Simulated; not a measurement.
## AlInSb2: the effect of functional

AlInSb2:

```
CELL_PARAMETERS angstrom
4.50617 0.00000 0.00000
0.00000 4.50617 0.00000
0.00000 0.00000 6.34882
ATOMIC_POSITIONS crystal
Sb 0.50000 0.00000 0.76663
Sb 0.00000 0.50000 0.23337
In 0.50000 0.50000 0.50000
Al 0.00000 0.00000 0.00000
```

The cell comes from a database or a generator and needn't be the stable form of this composition.

Alike in all runs:

- Program: an electronic-structure code
- Task: band structure
- Potentials or basis: all-electron LAPW, scalar-relativistic
- Cutoff: 233 eV
- Basis error allowed: 0.002 eV/atom
- k mesh: 6 × 6 × 4
- Occupations: fermi-dirac, width 0.05 eV
- Spin: no spin polarisation

Task: One run gave: gap on the mesh 0.39 eV; pressure -0.7 GPa; largest force 0.01 eV/Å. Which functional did it use?
A. LDA
B. PBEsol
C. r2SCAN

Result: B.

```csv
functional,gap on the mesh (eV),pressure (GPa),largest force (eV/Å)
PBEsol,0.39,-0.7,0.01
LDA,0.26,-2.0,0.05
r2SCAN,0.94,-0.1,0.02
```

Caveats: spin-orbit coupling is left out, which moves the levels of the heavy elements.

A k mesh can miss the band edges.

Not every run made on this cell is shown here.

Wall times with 4 atoms in the input: LDA band structure, 36 s; PBEsol band structure, 37 s; r2SCAN band structure, 41 s. They ran on 2 threads of Arm Neoverse V2. Each time covers all that its run computed. The hosts were shared, and the program was a development build.
